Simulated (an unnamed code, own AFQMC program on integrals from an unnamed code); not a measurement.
# WGe+ (doublet): quantum Monte Carlo beside coupled cluster at distance W1–Ge2 = 2.754 Å, def2-TZVP

Aim: compute WGe+ (doublet) with auxiliary-field quantum Monte Carlo on the same integrals as coupled cluster, and set the energies side by side.

Program: unnamed code, Gaussian basis, and an in-house AFQMC program on its integrals; all values are calculated. Level of theory: def2-TZVP, frozen cores. These are calculated values, not measurements.

Plan: CCSD(T) on UHF; PBE (unrestricted); CCSDT(Q) on UHF; r2SCAN (unrestricted); PBE0 (unrestricted); B3LYP (unrestricted); B2PLYP (unrestricted); Phaseless AFQMC, CISD trial on UHF; Phaseless AFQMC, single-determinant trial on UHF.

23 further runs of the same task are left out: 2 for a known fault of the program, 20 that didn't finish, 1 set aside as unsound or not needed.

### 1 The system

The geometry derives from a PBE0/def2-TZVP stationary point (not a proven minimum). One bond is set to the value named and the two fragments are kept rigid. No spin-orbit coupling is included. Elements past krypton take def2 core potentials. The filled d shell of Ge may be among the frozen orbitals whatever the setting's name suggests; the logs give the count.

2 atoms, charge 1, spin multiplicity 2.

Atoms are counted from 1 here; the program's logs count them from 0.

Bond lengths: W1–Ge2 2.754 Å.

### 2 CCSD(T) on UHF

The input, in.yaml:

```yaml
crystal:
  periodic: [false, false, false]
  atoms:
    - {symbol: W, position_ang: [0.000000, 0.000000, 0.000000]}
    - {symbol: Ge, position_ang: [0.000000, 0.000000, 2.754000]}
basis:
  gaussian: {orbitals: def2-TZVP}
total_charge: 1
magnetization: {spin_polarized: true, initial_magnetization: 1}
correlation: {method: ccsd_t, electrons: outside_noble_gas, hamiltonian_folder: ham}
```

On the command line:

```
> dft run in.yaml --threads 1 --pin off --events-out ev --progress --plain --max-ram 16896MiB --backend cuda --devices 0, --max-vram 18GiB
```

Log (excerpt; [...] marks lines left out):

```text
Functional definition: HF
  name "HF"
  cite "Fock, Z. Phys. 61, 126 (1930) doi:10.1007/BF01340294"
  parent pbe
[...]
691 factors; integrals over basis functions are off by at most 1.1e-3 eV
[...]
mean field -58270.62964031 eV, -2141.4061420301 hartree, gradient 7.5e-10 eV, S^2 3.551861; 54 other end points of the search recorded, 0 dependent functions left out
determinant -58270.62964031 eV, -2141.4061420301 hartree, with singles and doubles -58275.15740261 eV, -2141.5725342256 hartree
determinant -58270.56582593 eV, -2141.4037968947 hartree, with singles and doubles -58275.35003775 eV, -2141.5796134364 hartree
determinant -58270.50316809 eV, -2141.4014942616 hartree, with singles and doubles -58275.21541417 eV, -2141.5746661111 hartree
determinant -58270.49092337 eV, -2141.4010442765 hartree, with singles and doubles -58275.24300590 eV, -2141.5756800886 hartree
determinant -58270.46152283 eV, -2141.3999638267 hartree, with singles and doubles -58275.16014279 eV, -2141.5726349253 hartree
determinant -58270.39887515 eV, -2141.3976615668 hartree, with singles and doubles -58274.91972719 eV, -2141.5637998148 hartree
determinant -58270.39828435 eV, -2141.3976398555 hartree, with singles and doubles -58274.50330891 eV, -2141.5484967252 hartree
determinant -58270.38863243 eV, -2141.3972851540 hartree, with singles and doubles -58275.37247933 eV, -2141.5804381491 hartree
[...]
determinant -58270.14267494 eV, -2141.3882463827 hartree, with singles and doubles -58274.41745463 eV, -2141.5453416389 hartree
determinant -58269.76313751 eV, -2141.3742986395 hartree, with singles and doubles -58274.40366572 eV, -2141.5448349057 hartree
determinant -58269.72482712 eV, -2141.3728907584 hartree, with singles and doubles -58274.30518434 eV, -2141.5412157818 hartree
determinant -58269.69521978 eV, -2141.3718027091 hartree, with singles and doubles -58274.72556166 eV, -2141.5566643632 hartree
determinant -58269.62292692 eV, -2141.3691459953 hartree, with singles and doubles -58274.48921360 eV, -2141.5479787322 hartree
determinant -58269.61576151 eV, -2141.3688826712 hartree, with singles and doubles -58274.34630164 eV, -2141.5427268148 hartree
determinant -58269.55997081 eV, -2141.3668324008 hartree, with singles and doubles -58274.13812187 eV, -2141.5350763491 hartree
[...]
18 core orbitals not correlated: weight in the atoms' cores, before any rotation towards them, 0.999 or more for the frozen orbitals, at most 0.000 for the correlated occupied ones
reference -58270.56582593 eV, -2141.4037968947 hartree; 5, 4 occupied and 65, 66 virtual orbitals, 691 factors
second order -3.52644166 eV of doubles, -0.00000000 eV of singles
cycle   1  -5.00818842 eV  change    9.1e-7 eV  update   3.8e-5
[...]
cycle  11  -5.00815271 eV  change    2.6e-6 eV  update   7.7e-7
perturbative correction -0.61457224 eV, -0.0225851133 hartree
WARN: the results are in doubt because among natural orbitals the method converges to other amplitudes
Total energy: -58276.18855088 eV, -2141.6104282255 hartree
In doubt: among natural orbitals the method converges to other amplitudes
```

It took 56 s on 1 × NVIDIA H100 80GB HBM3 with 1 thread of AMD EPYC 7R13 (Zen 3), shared host; peak host memory 1.7 GiB.

From the report: ⟨S²⟩ of the determinant 3.104 (pure doublet: 0.75); correlation -5.6227 eV; T1 0.111; largest double amplitude 0.35. The determinant is far from a pure spin state, so its energy mixes those of several spin states (harmless only where they are near-degenerate, as at dissociation). Mind the lines of doubt at the end of the log.

This run also writes the integrals to the folder ham.

### 3 PBE (unrestricted)

in.yaml: that of step 2 with these lines changed.

```diff
@@ -9,2 +9,3 @@
 magnetization: {spin_polarized: true, initial_magnetization: 1}
-correlation: {method: ccsd_t, electrons: outside_noble_gas, hamiltonian_folder: ham}
+hamiltonian: {xc: {name: PBE}}
+output: {orbitals: {seedname: orbitals}}
```

On the command line:

```
> dft run in.yaml --threads 1 --pin off --events-out ev --progress --plain --max-ram 5632MiB --backend cpu
```

Log (excerpt; [...] marks lines left out):

```text
Functional definition: PBE
  name "PBE"
  cite "Perdew, Burke & Ernzerhof, Phys. Rev. Lett. 77, 3865 (1996) doi:10.1103/PhysRevLett.77.3865"
  parent pbe
[...]
682 factors; their error is unknown
[...]
mean field -58324.04034593 eV, -2143.3689492585 hartree, gradient 9.3e-6 eV, S^2 2.594613; 31 other end points of the search recorded, 0 dependent functions left out
reference -58324.04037977 eV, -2143.3689505019 hartree; 23, 22 occupied and 65, 66 virtual orbitals, 682 factors
Total energy: -58324.04037977 eV, -2143.3689505019 hartree
```

It took 68 s on 1 thread of AMD EPYC 7R13 (Zen 3), shared host; peak memory 1.7 GiB.

From the report: ⟨S²⟩ of the determinant 2.595 (pure doublet: 0.75). The determinant is far from a pure spin state, so its energy mixes those of several spin states (harmless only where they are near-degenerate, as at dissociation).

### 4 CCSDT(Q) on UHF

in.yaml: that of step 3 with these lines changed.

```diff
@@ -9,3 +9,2 @@
 magnetization: {spin_polarized: true, initial_magnetization: 1}
-hamiltonian: {xc: {name: PBE}}
-output: {orbitals: {seedname: orbitals}}
+correlation: {method: ccsdt_q, electrons: outside_noble_gas}
```

On the command line:

```
> dft run in.yaml --threads 1 --pin off --events-out ev --progress --plain --max-ram 16896MiB --backend cuda --devices 0, --max-vram 18GiB
```

Log (excerpt; [...] marks lines left out):

```text
Functional definition: HF
  name "HF"
  cite "Fock, Z. Phys. 61, 126 (1930) doi:10.1007/BF01340294"
  parent pbe
[...]
1125 factors; integrals over basis functions are off by at most 2.0e-7 eV
[...]
mean field -58270.62965239 eV, -2141.4061424738 hartree, gradient 1.8e-6 eV, S^2 3.551861; 52 other end points of the search recorded, 0 dependent functions left out
determinant -58270.62965239 eV, -2141.4061424738 hartree, with singles and doubles -58275.15322368 eV, -2141.5723806528 hartree
determinant -58270.56583693 eV, -2141.4037972990 hartree, with singles and doubles -58275.34807014 eV, -2141.5795411280 hartree
determinant -58270.50317921 eV, -2141.4014946703 hartree, with singles and doubles -58275.21408499 eV, -2141.5746172647 hartree
determinant -58270.49093443 eV, -2141.4010446831 hartree, with singles and doubles -58275.23778235 eV, -2141.5754881265 hartree
[...]
determinant -58269.80078089 eV, -2141.3756820082 hartree, with singles and doubles -58275.15405567 eV, -2141.5724112278 hartree
[...]
18 core orbitals not correlated: weight in the atoms' cores, before any rotation towards them, 0.999 or more for the frozen orbitals, at most 0.000 for the correlated occupied ones
reference -58270.56583693 eV, -2141.4037972990 hartree; 5, 4 occupied and 65, 66 virtual orbitals, 1125 factors
second order -3.52644781 eV of doubles, -0.00000000 eV of singles
cycle   1  -4.01766397 eV  change   -4.9e-1 eV  update   1.1e-1
[...]
the amplitudes didn't converge, or were refused; trying again from the screening CCSD amplitudes
[...]
cycle  29  -5.52093364 eV  change    8.8e-8 eV  update   2.4e-7
perturbative correction -0.22813490 eV, -0.0083838031 hartree
WARN: the results are in doubt because among natural orbitals the method converges to other amplitudes
WARN: the results are in doubt because a second pair is broken (1.25)
Total energy: -58276.31490547 eV, -2141.6150716710 hartree
In doubt: a second pair is broken (1.25)
In doubt: among natural orbitals the method converges to other amplitudes
```

Wall time 55 s (1 × NVIDIA H100 80GB HBM3 with 1 thread of AMD EPYC 7R13 (Zen 3), shared host); peak host memory 1.7 GiB.

From the report: ⟨S²⟩ of the determinant 3.104 (pure doublet: 0.75); correlation -5.7491 eV; T1 0.118; largest double amplitude 0.63. The determinant is far from a pure spin state, so its energy mixes those of several spin states (harmless only where they are near-degenerate, as at dissociation). Mind the lines of doubt at the end of the log.

### 5 r2SCAN (unrestricted)

in.yaml: that of step 4 with these lines changed.

```diff
@@ -9,2 +9,2 @@
 magnetization: {spin_polarized: true, initial_magnetization: 1}
-correlation: {method: ccsdt_q, electrons: outside_noble_gas}
+hamiltonian: {xc: {name: r2SCAN}}
```

On the command line:

```
> dft run in.yaml --threads 1 --pin off --events-out ev --progress --plain --max-ram 5632MiB --backend cpu
```

Log (excerpt; [...] marks lines left out):

```text
Functional definition: r2SCAN
  name "r2SCAN"
  cite "Furness, Kaplan, Ning, Perdew & Sun, J. Phys. Chem. Lett. 11, 8208 (2020) doi:10.1021/acs.jpclett.0c02405"
  cite "Furness, Kaplan, Ning, Perdew & Sun, J. Phys. Chem. Lett. 11, 9248 (2020) doi:10.1021/acs.jpclett.0c03077"
  parent r2scan
[...]
682 factors; their error is unknown
[...]
mean field -58332.13291985 eV, -2143.6663458649 hartree, gradient 4.0e-6 eV, S^2 2.647737; 36 other end points of the search recorded, 0 dependent functions left out
reference -58332.13293476 eV, -2143.6663464126 hartree; 23, 22 occupied and 65, 66 virtual orbitals, 682 factors
Total energy: -58332.13293476 eV, -2143.6663464126 hartree
```

Wall time 3.4 min (1 thread of AMD EPYC 7R13 (Zen 3), shared host); peak memory 1.7 GiB.

From the report: ⟨S²⟩ of the determinant 2.648 (pure doublet: 0.75). The determinant is far from a pure spin state, so its energy mixes those of several spin states (harmless only where they are near-degenerate, as at dissociation).

### 6 PBE0 (unrestricted)

in.yaml: that of step 5 with these lines changed.

```diff
@@ -9,2 +9,3 @@
 magnetization: {spin_polarized: true, initial_magnetization: 1}
-hamiltonian: {xc: {name: r2SCAN}}
+hamiltonian: {xc: {name: PBE0}}
+output: {orbitals: {seedname: orbitals}}
```

Same command.

Log (excerpt; [...] marks lines left out):

```text
Functional definition: PBE0
  name "PBE0"
  cite "Adamo & Barone, J. Chem. Phys. 110, 6158 (1999) doi:10.1063/1.478522"
  cite "Perdew, Burke & Ernzerhof, Phys. Rev. Lett. 77, 3865 (1996) doi:10.1103/PhysRevLett.77.3865"
  parent pbe
[...]
691 factors; integrals over basis functions are off by at most 1.1e-3 eV
[...]
mean field -58323.87992485 eV, -2143.3630538925 hartree, gradient 6.2e-6 eV, S^2 2.659404; 19 other end points of the search recorded, 0 dependent functions left out
reference -58323.87995063 eV, -2143.3630548399 hartree; 23, 22 occupied and 65, 66 virtual orbitals, 691 factors
Total energy: -58323.87995063 eV, -2143.3630548399 hartree
```

It took 60 s on 1 thread of AMD EPYC 7R13 (Zen 3), shared host; peak memory 1.7 GiB.

From the report: ⟨S²⟩ of the determinant 2.659 (pure doublet: 0.75). The determinant is far from a pure spin state, so its energy mixes those of several spin states (harmless only where they are near-degenerate, as at dissociation).

(Part 1 of 2 ends here.)
